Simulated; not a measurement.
# The hafnium atom (triplet): density functionals in def2-QZVPP

Aim: run the hafnium atom (triplet) with a set of functionals in one basis and compare levels, spin and time.

Method: def2-QZVPP, all electrons in the functionals, frozen cores in the correlation of double hybrids and RPA; program: unnamed code, Gaussian basis.

The runs, in order: SPW92, PBE, BLYP, revPBE, r2SCAN, B97M-V, PBE0, B3LYP, r2SCANh, r2SCAN0, BHLYP, CAM-B3LYP, wB97X-V, wB97M-V, HSE06, B2PLYP, PBE-QIDH.

## (1) The atom

A free atom, in its lowest state of this spin that the program finds. No spin-orbit coupling is included. Elements past krypton take def2 core potentials.

1 atom, charge 0, spin multiplicity 3.

No dispersion term is added; B97M-V, wB97X-V, wB97M-V hold VV10 nonlocal correlation. B3LYP takes the VWN-RPA correlation. HSE06 is the plane-wave form.

## (2) SPW92 (unrestricted)

Input file in.yaml:

```yaml
crystal:
  periodic: [false, false, false]
  atoms:
    - {symbol: Hf, position_ang: [0.000000, 0.000000, 0.000000]}
basis:
  gaussian: {orbitals: "def2-QZVPP.json"}
magnetization: {spin_polarized: true, initial_magnetization: 2}
hamiltonian: {xc: {name: SPW92}}
```

Launch:

```bash
$ dft run in.yaml --threads 1 --pin off --events-out ev --progress --plain --max-ram 2611MiB
```

What it wrote:

```text
Functional definition: SPW92
  name "SPW92"
  cite "Dirac, Proc. Camb. Phil. Soc. 26, 376 (1930) doi:10.1017/S0305004100016108"
  cite "Slater, Phys. Rev. 81, 385 (1951) doi:10.1103/PhysRev.81.385"
  cite "Perdew & Wang, Phys. Rev. B 45, 13244 (1992) doi:10.1103/PhysRevB.45.13244"
  exchange = slater_x
  correlation = pw_c
405 factors; their error is unknown
mean field evaluation 1: about -1297.8758 eV, gradient 8.1e0 eV
mean field evaluation 2: about -1297.3571 eV, gradient 1.3e1 eV
mean field evaluation 4: about -1298.5983 eV, gradient 1.8e0 eV
mean field evaluation 8: about -1298.6198 eV, gradient 6.8e-2 eV
mean field evaluation 16: about -1298.6195 eV, gradient 3.1e-5 eV
mean field evaluation 32: about -1298.6195 eV, gradient 2.0e-4 eV
mean field evaluation 64: about -1298.6195 eV, gradient 5.7e-5 eV
mean field evaluation 96: about -1298.4747 eV, gradient 3.7e0 eV
mean field evaluation 128: about -1298.5908 eV, gradient 4.6e-1 eV
mean field evaluation 160: about -1298.6195 eV, gradient 1.1e-2 eV
mean field -1298.61948069 eV, -47.7233856793 hartree, gradient 5.3e-6 eV, S^2 2.002919; 12 other end points of the search recorded, 0 dependent functions left out
reference -1298.61950786 eV, -47.7233866779 hartree; 7, 5 occupied and 74, 76 virtual orbitals, 405 factors
Total energy: -1298.61950786 eV, -47.7233866779 hartree
```

It took 7 s on 1 thread of Intel Xeon, shared host.

From the report: ⟨S²⟩ of the determinant 2.003 (pure triplet: 2.00).

## (3) PBE (unrestricted)

in.yaml, as its differences from that of step 2:

```diff
@@ -7,2 +7,3 @@
 magnetization: {spin_polarized: true, initial_magnetization: 2}
-hamiltonian: {xc: {name: SPW92}}
+hamiltonian: {xc: {name: PBE}}
+output: {orbitals: {seedname: orbitals}}
```

Launched as before.

What it wrote:

```text
Functional definition: PBE
  name "PBE"
  cite "Perdew, Burke & Ernzerhof, Phys. Rev. Lett. 77, 3865 (1996) doi:10.1103/PhysRevLett.77.3865"
  parent pbe
  parameter kappa = 0.804
  parameter beta = 0.06672455060314922
  exchange = pbe_x(kappa = kappa, mu = beta*pi^2/3)
  correlation = pbe_c(beta = beta)
405 factors; their error is unknown
mean field evaluation 1: about -1301.7881 eV, gradient 8.7e0 eV
mean field evaluation 2: about -1301.3361 eV, gradient 1.3e1 eV
mean field evaluation 4: about -1302.6550 eV, gradient 2.3e0 eV
mean field evaluation 8: about -1302.7046 eV, gradient 1.7e-1 eV
mean field evaluation 16: about -1302.7049 eV, gradient 1.1e-3 eV
mean field evaluation 32: about -1302.7050 eV, gradient 4.0e-2 eV
mean field evaluation 64: about -1302.6568 eV, gradient 4.3e-1 eV
mean field evaluation 96: about -1302.7048 eV, gradient 4.6e-2 eV
mean field evaluation 128: about -1302.6925 eV, gradient 2.9e-1 eV
mean field evaluation 160: about -1302.6897 eV, gradient 6.5e-1 eV
mean field -1302.70486292 eV, -47.8735207071 hartree, gradient 3.2e-6 eV, S^2 2.003767; 16 other end points of the search recorded, 0 dependent functions left out
reference -1302.70489153 eV, -47.8735217588 hartree; 7, 5 occupied and 74, 76 virtual orbitals, 405 factors
Total energy: -1302.70489153 eV, -47.8735217588 hartree
```

Run time: 15 s. Hardware: 1 thread of Intel Xeon, shared host.

From the report: ⟨S²⟩ of the determinant 2.004 (pure triplet: 2.00).

## (4) BLYP (unrestricted)

in.yaml, as its differences from that of step 3:

```diff
@@ -7,3 +7,2 @@
 magnetization: {spin_polarized: true, initial_magnetization: 2}
-hamiltonian: {xc: {name: PBE}}
-output: {orbitals: {seedname: orbitals}}
+hamiltonian: {xc: {name: BLYP}}
```

The command is unchanged.

What it wrote:

```text
Functional definition: BLYP
  name "BLYP"
  cite "Becke, Phys. Rev. A 38, 3098 (1988) doi:10.1103/PhysRevA.38.3098"
  cite "Lee, Yang & Parr, Phys. Rev. B 37, 785 (1988) doi:10.1103/PhysRevB.37.785"
  parameter beta = 0.0042
  parameter a = 0.04918
  parameter b = 0.132
  parameter c = 0.2533
  parameter d = 0.349
  exchange = b88_x(beta = beta)
  correlation = lyp_c(a = a, b = b, c = c, d = d)
405 factors; their error is unknown
mean field evaluation 1: about -1300.9570 eV, gradient 8.9e0 eV
mean field evaluation 2: about -1300.5407 eV, gradient 1.3e1 eV
mean field evaluation 4: about -1301.9182 eV, gradient 2.2e0 eV
mean field evaluation 8: about -1301.9578 eV, gradient 1.1e-1 eV
mean field evaluation 16: about -1301.9576 eV, gradient 5.1e-4 eV
mean field evaluation 32: about -1301.8579 eV, gradient 5.5e-3 eV
mean field evaluation 64: about -1301.9576 eV, gradient 4.2e-3 eV
mean field evaluation 96: about -1301.9575 eV, gradient 7.9e-2 eV
mean field evaluation 128: about -1301.6735 eV, gradient 2.6e0 eV
mean field evaluation 160: about -1301.9576 eV, gradient 2.2e-2 eV
mean field -1301.95761819 eV, -47.8460599697 hartree, gradient 4.9e-6 eV, S^2 2.003253; 17 other end points of the search recorded, 0 dependent functions left out
reference -1301.95781326 eV, -47.8460671385 hartree; 7, 5 occupied and 74, 76 virtual orbitals, 405 factors
Total energy: -1301.95781326 eV, -47.8460671385 hartree
```

It took 16 s on 1 thread of Intel Xeon, shared host.

From the report: ⟨S²⟩ of the determinant 2.003 (pure triplet: 2.00).

## (5) revPBE (unrestricted)

in.yaml, as its differences from that of step 4:

```diff
@@ -7,2 +7,2 @@
 magnetization: {spin_polarized: true, initial_magnetization: 2}
-hamiltonian: {xc: {name: BLYP}}
+hamiltonian: {xc: {name: revPBE}}
```

Launched as before.

What it wrote:

```text
Functional definition: revPBE
  name "revPBE"
  cite "Zhang & Yang, Phys. Rev. Lett. 80, 890 (1998) doi:10.1103/PhysRevLett.80.890"
  cite "Perdew, Burke & Ernzerhof, Phys. Rev. Lett. 77, 3865 (1996) doi:10.1103/PhysRevLett.77.3865"
  parameter kappa = 1.245
  parameter beta = 0.06672455060314922
  exchange = pbe_x(kappa = kappa, mu = beta*pi^2/3)
  correlation = pbe_c(beta = beta)
405 factors; their error is unknown
mean field evaluation 1: about -1302.7605 eV, gradient 8.8e0 eV
mean field evaluation 2: about -1302.3456 eV, gradient 1.3e1 eV
mean field evaluation 4: about -1303.6469 eV, gradient 2.2e0 eV
mean field evaluation 8: about -1303.7064 eV, gradient 1.7e-1 eV
mean field evaluation 16: about -1303.7068 eV, gradient 2.9e-3 eV
mean field evaluation 32: about -1302.9791 eV, gradient 6.2e0 eV
mean field evaluation 64: about -1303.7067 eV, gradient 2.9e-2 eV
mean field evaluation 96: about -1303.7068 eV, gradient 8.9e-3 eV
mean field evaluation 128: about -1303.4211 eV, gradient 2.9e0 eV
mean field evaluation 160: about -1303.7068 eV, gradient 3.5e-3 eV
mean field evaluation 192: about -1300.7217 eV, gradient 8.8e0 eV
mean field evaluation 224: about -1303.6667 eV, gradient 1.3e0 eV
mean field -1303.70682353 eV, -47.9103420804 hartree, gradient 5.1e-6 eV, S^2 2.004829; 24 other end points of the search recorded, 0 dependent functions left out
reference -1303.70685899 eV, -47.9103433838 hartree; 7, 5 occupied and 74, 76 virtual orbitals, 405 factors
Total energy: -1303.70685899 eV, -47.9103433838 hartree
```

Wall time 21 s (1 thread of Intel Xeon, shared host).

From the report: ⟨S²⟩ of the determinant 2.005 (pure triplet: 2.00).

## (6) r2SCAN (unrestricted)

in.yaml, as its differences from that of step 5:

```diff
@@ -7,2 +7,2 @@
 magnetization: {spin_polarized: true, initial_magnetization: 2}
-hamiltonian: {xc: {name: revPBE}}
+hamiltonian: {xc: {name: r2SCAN}}
```

Same command.

What it wrote:

```text
Functional definition: r2SCAN
  name "r2SCAN"
  cite "Furness, Kaplan, Ning, Perdew & Sun, J. Phys. Chem. Lett. 11, 8208 (2020) doi:10.1021/acs.jpclett.0c02405"
  cite "Furness, Kaplan, Ning, Perdew & Sun, J. Phys. Chem. Lett. 11, 9248 (2020) doi:10.1021/acs.jpclett.0c03077"
  parent r2scan
  parameter k0 = 0.174
  parameter k1 = 0.065
  parameter a1 = 4.9479
  exchange = r2scan_x(k0 = k0, k1 = k1, a1 = a1)
  correlation = r2scan_c
405 factors; their error is unknown
mean field evaluation 1: about -1301.6185 eV, gradient 8.0e0 eV
mean field evaluation 2: about -1301.5554 eV, gradient 1.1e1 eV
mean field evaluation 4: about -1302.5787 eV, gradient 2.0e0 eV
mean field evaluation 8: about -1302.7000 eV, gradient 5.4e-2 eV
mean field evaluation 16: about -1302.7027 eV, gradient 1.2e-2 eV
mean field evaluation 32: about -1302.7028 eV, gradient 7.3e-4 eV
mean field evaluation 64: about -1302.7034 eV, gradient 1.1e-6 eV
mean field evaluation 96: about -1302.7031 eV, gradient 1.1e-5 eV
mean field evaluation 128: about -1302.2885 eV, gradient 4.0e-2 eV
mean field evaluation 160: about -1302.7028 eV, gradient 1.3e-3 eV
mean field evaluation 192: about -1302.6929 eV, gradient 5.1e-1 eV
mean field evaluation 224: about -1302.7031 eV, gradient 6.6e-3 eV
mean field evaluation 256: about -1302.3747 eV, gradient 8.3e-1 eV
mean field evaluation 288: about -1302.7036 eV, gradient 2.0e-6 eV
mean field evaluation 320: about -1302.6851 eV, gradient 2.0e-1 eV
mean field evaluation 352: about -1302.6336 eV, gradient 1.2e0 eV
mean field evaluation 384: about -1302.7035 eV, gradient 1.6e-6 eV
mean field evaluation 416: about -1302.3791 eV, gradient 7.3e0 eV
mean field evaluation 448: about -1302.7014 eV, gradient 1.0e-1 eV
mean field evaluation 480: about -1302.7052 eV, gradient 5.0e-2 eV
mean field evaluation 512: about -1302.7035 eV, gradient 3.2e-3 eV
mean field -1302.70365554 eV, -47.8734763367 hartree, gradient 2.7e-6 eV, S^2 2.055473; 31 other end points of the search recorded, 0 dependent functions left out
reference -1302.70368126 eV, -47.8734772819 hartree; 7, 5 occupied and 74, 76 virtual orbitals, 405 factors
Total energy: -1302.70368126 eV, -47.8734772819 hartree
```

Run time: 3 min. Hardware: 1 thread of Intel Xeon, shared host.

From the report: ⟨S²⟩ of the determinant 2.055 (pure triplet: 2.00).

## (7) B97M-V (unrestricted)

in.yaml, as its differences from that of step 6:

```diff
@@ -7,2 +7,2 @@
 magnetization: {spin_polarized: true, initial_magnetization: 2}
-hamiltonian: {xc: {name: r2SCAN}}
+hamiltonian: {xc: {name: B97M-V}}
```

Same command.

What it wrote:

```text
Functional definition: B97M-V
  name "B97M-V"
  cite "Mardirossian & Head-Gordon, J. Chem. Phys. 142, 074111 (2015) doi:10.1063/1.4907719"
  cite "Becke, J. Chem. Phys. 107, 8554 (1997) doi:10.1063/1.475007"
  cite "Vydrov & Van Voorhis, J. Chem. Phys. 133, 244103 (2010) doi:10.1063/1.3521275"
  # Of w^i u^j: cxij and so on, Table III.
  parameter cx00 = 1.000
  parameter cx01 = 1.308
  parameter cx02 = 1.901
  parameter cx10 = 0.416
  parameter cx11 = 3.070
  parameter css00 = 1.000
  parameter css02 = -1.855
  parameter css10 = -5.668
  parameter css32 = -20.497
  parameter css42 = -20.364
  parameter cos00 = 1.000
  parameter cos01 = 1.573
  parameter cos03 = -6.298
  parameter cos10 = 2.535
  parameter cos32 = -6.427
  parameter b = 6.0
  parameter c = 0.01
  gx(w, u) = cx00 + cx01*u + cx02*u^2 + (cx10 + cx11*u)*w
  gss(w, u) = css00 + css02*u^2 + css10*w + (css32*w^3 + css42*w^4)*u^2
  gos(w, u) = cos00 + cos01*u + cos03*u^3 + cos10*w + cos32*w^3*u^2
  exchange = spin_sum(e_x_unif_s*gx(b97_w, b97_u_x))
  correlation = spin_sum(e_c_pw_mod_same_spin*gss(b97_w, b97_u_same))
      + integral(e_c_pw_mod_opposite_spin*gos(b97_w_opposite, b97_u_opposite)) + vv10(b, c)
405 factors; their error is unknown
mean field evaluation 1: about -1301.3719 eV, gradient 7.7e0 eV
mean field evaluation 2: about -1301.1811 eV, gradient 1.1e1 eV
mean field evaluation 4: about -1302.3567 eV, gradient 2.2e0 eV
mean field evaluation 8: about -1302.4825 eV, gradient 7.4e-2 eV
mean field evaluation 16: about -1302.4832 eV, gradient 1.5e-4 eV
mean field evaluation 32: about -1302.2155 eV, gradient 2.0e-2 eV
mean field evaluation 64: about -1302.2155 eV, gradient 8.1e-5 eV
mean field evaluation 96: about -1302.2843 eV, gradient 7.6e-1 eV
mean field evaluation 128: about -1302.4495 eV, gradient 1.8e0 eV
mean field -1302.48319064 eV, -47.8653744014 hartree, gradient 1.8e-5 eV, S^2 2.006348; 10 other end points of the search recorded, 0 dependent functions left out
reference -1302.48323230 eV, -47.8653759322 hartree; 7, 5 occupied and 74, 76 virtual orbitals, 405 factors
Total energy: -1302.48323230 eV, -47.8653759322 hartree
```

It took 37 s on 1 thread of Intel Xeon, shared host; peak memory 0.29 GiB.

From the report: ⟨S²⟩ of the determinant 2.006 (pure triplet: 2.00).

## (8) PBE0 (unrestricted)

in.yaml, as its differences from that of step 7:

```diff
@@ -7,2 +7,3 @@
 magnetization: {spin_polarized: true, initial_magnetization: 2}
-hamiltonian: {xc: {name: B97M-V}}
+hamiltonian: {xc: {name: PBE0}}
+output: {orbitals: {seedname: orbitals}}
```

Same command.

What it wrote:

```text
Functional definition: PBE0
  name "PBE0"
  cite "Adamo & Barone, J. Chem. Phys. 110, 6158 (1999) doi:10.1063/1.478522"
  cite "Perdew, Burke & Ernzerhof, Phys. Rev. Lett. 77, 3865 (1996) doi:10.1103/PhysRevLett.77.3865"
  parent pbe
  parameter a = 0.25
  parameter kappa = 0.804
  parameter beta = 0.06672455060314922
  exchange = (1 - a)*pbe_x(kappa = kappa, mu = beta*pi^2/3) + a*exact_x
  correlation = pbe_c(beta = beta)
469 factors; their error is unknown
mean field evaluation 1: about -1301.2069 eV, gradient 6.7e0 eV
mean field evaluation 2: about -1301.5011 eV, gradient 3.0e0 eV
mean field evaluation 4: about -1301.6277 eV, gradient 7.5e-1 eV
mean field evaluation 8: about -1301.8290 eV, gradient 1.0e0 eV
mean field evaluation 16: about -1301.9016 eV, gradient 1.3e-2 eV
mean field evaluation 32: about -1301.6952 eV, gradient 2.2e0 eV
mean field -1301.90158276 eV, -47.8440007059 hartree, gradient 4.4e-6 eV, S^2 2.004581; 6 other end points of the search recorded, 0 dependent functions left out
reference -1301.90160424 eV, -47.8440014951 hartree; 7, 5 occupied and 74, 76 virtual orbitals, 469 factors
Total energy: -1301.90160424 eV, -47.8440014951 hartree
```

Run time: 6 s. Hardware: 1 thread of Intel Xeon, shared host.

From the report: ⟨S²⟩ of the determinant 2.005 (pure triplet: 2.00).

## (9) B3LYP (unrestricted)

in.yaml, as its differences from that of step 8:

```diff
@@ -7,3 +7,2 @@
 magnetization: {spin_polarized: true, initial_magnetization: 2}
-hamiltonian: {xc: {name: PBE0}}
-output: {orbitals: {seedname: orbitals}}
+hamiltonian: {xc: {name: B3LYP}}
```

The command is unchanged.

What it wrote:

```text
Functional definition: B3LYP
  name "B3LYP"
  cite "Stephens, Devlin, Chabalowski & Frisch, J. Phys. Chem. 98, 11623 (1994) doi:10.1021/j100096a001"
  cite "Becke, Phys. Rev. A 38, 3098 (1988) doi:10.1103/PhysRevA.38.3098"
  cite "Lee, Yang & Parr, Phys. Rev. B 37, 785 (1988) doi:10.1103/PhysRevB.37.785"
  cite "Vosko, Wilk & Nusair, Can. J. Phys. 58, 1200 (1980) doi:10.1139/p80-159"
  parameter a0 = 0.2
  parameter ax = 0.72
  parameter ac = 0.81
  exchange = (1 - a0 - ax)*slater_x + ax*b88_x + a0*exact_x
  correlation = (1 - ac)*vwn_rpa_c + ac*lyp_c
451 factors; their error is unknown
mean field evaluation 1: about -1302.1818 eV, gradient 7.2e0 eV
mean field evaluation 2: about -1302.4945 eV, gradient 4.0e0 eV
mean field evaluation 4: about -1302.6757 eV, gradient 9.5e-1 eV
mean field evaluation 8: about -1302.9319 eV, gradient 4.4e-1 eV
mean field evaluation 16: about -1302.9528 eV, gradient 3.5e-3 eV
mean field evaluation 32: about -1302.6591 eV, gradient 2.9e0 eV
mean field -1302.95281632 eV, -47.8826328268 hartree, gradient 2.3e-5 eV, S^2 2.003620; 4 other end points of the search recorded, 0 dependent functions left out
reference -1302.95296360 eV, -47.8826382390 hartree; 7, 5 occupied and 74, 76 virtual orbitals, 451 factors
Total energy: -1302.95296360 eV, -47.8826382390 hartree
```

Wall time 3.2 s (1 thread of Intel Xeon, shared host).

From the report: ⟨S²⟩ of the determinant 2.004 (pure triplet: 2.00).

## (10) r2SCANh (unrestricted)

in.yaml, as its differences from that of step 9:

```diff
@@ -7,2 +7,2 @@
 magnetization: {spin_polarized: true, initial_magnetization: 2}
-hamiltonian: {xc: {name: B3LYP}}
+hamiltonian: {xc: {name: r2SCANh}}
```

Same command.

What it wrote:

```text
Functional definition: r2SCANh
  name "r2SCANh"
  cite "Bursch, Neugebauer, Ehlert & Grimme, J. Chem. Phys. 156, 134105 (2022) doi:10.1063/5.0086040"
  cite "Furness, Kaplan, Ning, Perdew & Sun, J. Phys. Chem. Lett. 11, 8208 (2020) doi:10.1021/acs.jpclett.0c02405"
  cite "Furness, Kaplan, Ning, Perdew & Sun, J. Phys. Chem. Lett. 11, 9248 (2020) doi:10.1021/acs.jpclett.0c03077"
  parent r2scan
  parameter a = 0.1
  parameter k0 = 0.174
  parameter k1 = 0.065
  parameter a1 = 4.9479
  exchange = (1 - a)*r2scan_x(k0 = k0, k1 = k1, a1 = a1) + a*exact_x
  correlation = r2scan_c
405 factors; their error is unknown
mean field evaluation 1: about -1301.3487 eV, gradient 7.3e0 eV
mean field evaluation 2: about -1301.9045 eV, gradient 4.5e0 eV
mean field evaluation 4: about -1302.1741 eV, gradient 1.4e0 eV
mean field evaluation 8: about -1302.2981 eV, gradient 8.9e-2 eV
mean field evaluation 16: about -1302.3084 eV, gradient 1.6e-2 eV
mean field evaluation 32: about -1302.3086 eV, gradient 4.8e-4 eV
mean field evaluation 64: about -1302.3086 eV, gradient 1.1e-5 eV
mean field -1302.30859405 eV, -47.8589580950 hartree, gradient 5.5e-6 eV, S^2 2.013229; 5 other end points of the search recorded, 0 dependent functions left out
reference -1302.30861753 eV, -47.8589589578 hartree; 7, 5 occupied and 74, 76 virtual orbitals, 405 factors
Total energy: -1302.30861753 eV, -47.8589589578 hartree
```

It took 16 s on 1 thread of Intel Xeon, shared host.

From the report: ⟨S²⟩ of the determinant 2.013 (pure triplet: 2.00).

## (11) r2SCAN0 (unrestricted)

in.yaml, as its differences from that of step 10:

```diff
@@ -7,2 +7,2 @@
 magnetization: {spin_polarized: true, initial_magnetization: 2}
-hamiltonian: {xc: {name: r2SCANh}}
+hamiltonian: {xc: {name: r2SCAN0}}
```

Same command.

What it wrote:

```text
Functional definition: r2SCAN0
  name "r2SCAN0"
  cite "Bursch, Neugebauer, Ehlert & Grimme, J. Chem. Phys. 156, 134105 (2022) doi:10.1063/5.0086040"
  cite "Furness, Kaplan, Ning, Perdew & Sun, J. Phys. Chem. Lett. 11, 8208 (2020) doi:10.1021/acs.jpclett.0c02405"
  cite "Furness, Kaplan, Ning, Perdew & Sun, J. Phys. Chem. Lett. 11, 9248 (2020) doi:10.1021/acs.jpclett.0c03077"
  parent r2scan
  parameter a = 0.25
  parameter k0 = 0.174
  parameter k1 = 0.065
  parameter a1 = 4.9479
  exchange = (1 - a)*r2scan_x(k0 = k0, k1 = k1, a1 = a1) + a*exact_x
  correlation = r2scan_c
469 factors; their error is unknown
mean field evaluation 1: about -1300.9145 eV, gradient 6.6e0 eV
mean field evaluation 2: about -1301.2884 eV, gradient 2.6e0 eV
mean field evaluation 4: about -1301.4882 eV, gradient 1.1e0 eV
mean field evaluation 8: about -1301.6983 eV, gradient 2.0e-1 eV
mean field evaluation 16: about -1301.7223 eV, gradient 4.4e-2 eV
mean field evaluation 32: about -1301.7232 eV, gradient 8.1e-5 eV
mean field evaluation 64: about -1301.7232 eV, gradient 3.2e-6 eV
mean field -1301.72324490 eV, -47.8374469105 hartree, gradient 3.3e-6 eV, S^2 2.012344; 5 other end points of the search recorded, 0 dependent functions left out
reference -1301.72326494 eV, -47.8374476470 hartree; 7, 5 occupied and 74, 76 virtual orbitals, 469 factors
Total energy: -1301.72326494 eV, -47.8374476470 hartree
```

Wall time 13 s (1 thread of Intel Xeon, shared host).

From the report: ⟨S²⟩ of the determinant 2.012 (pure triplet: 2.00).

## (12) BHLYP (unrestricted)

in.yaml, as its differences from that of step 11:

```diff
@@ -7,2 +7,2 @@
 magnetization: {spin_polarized: true, initial_magnetization: 2}
-hamiltonian: {xc: {name: r2SCAN0}}
+hamiltonian: {xc: {name: BHLYP}}
```

Launched as before.

What it wrote:

```text
Functional definition: BHLYP
  name "BHLYP"
  cite "Becke, J. Chem. Phys. 98, 1372 (1993) doi:10.1063/1.464304"
  cite "Becke, Phys. Rev. A 38, 3098 (1988) doi:10.1103/PhysRevA.38.3098"
  cite "Lee, Yang & Parr, Phys. Rev. B 37, 785 (1988) doi:10.1103/PhysRevB.37.785"
  parameter a = 0.5
  exchange = (1 - a)*b88_x + a*exact_x
  correlation = lyp_c
536 factors; their error is unknown
mean field evaluation 1: about -1299.6412 eV, gradient 4.9e0 eV
mean field evaluation 2: about -1299.8068 eV, gradient 1.0e0 eV
mean field evaluation 4: about -1299.8266 eV, gradient 1.6e-1 eV
mean field evaluation 8: about -1299.8559 eV, gradient 4.8e-2 eV
mean field evaluation 16: about -1299.8565 eV, gradient 9.5e-5 eV
mean field evaluation 32: about -1299.4967 eV, gradient 3.6e0 eV
mean field -1299.85651687 eV, -47.7688459207 hartree, gradient 2.1e-5 eV, S^2 2.004585; 4 other end points of the search recorded, 0 dependent functions left out
reference -1299.85661456 eV, -47.7688495107 hartree; 7, 5 occupied and 74, 76 virtual orbitals, 536 factors
Total energy: -1299.85661456 eV, -47.7688495107 hartree
```

Run time: 4.5 s. Hardware: 1 thread of Intel Xeon, shared host.

From the report: ⟨S²⟩ of the determinant 2.005 (pure triplet: 2.00).

[end of part 1 of 2]
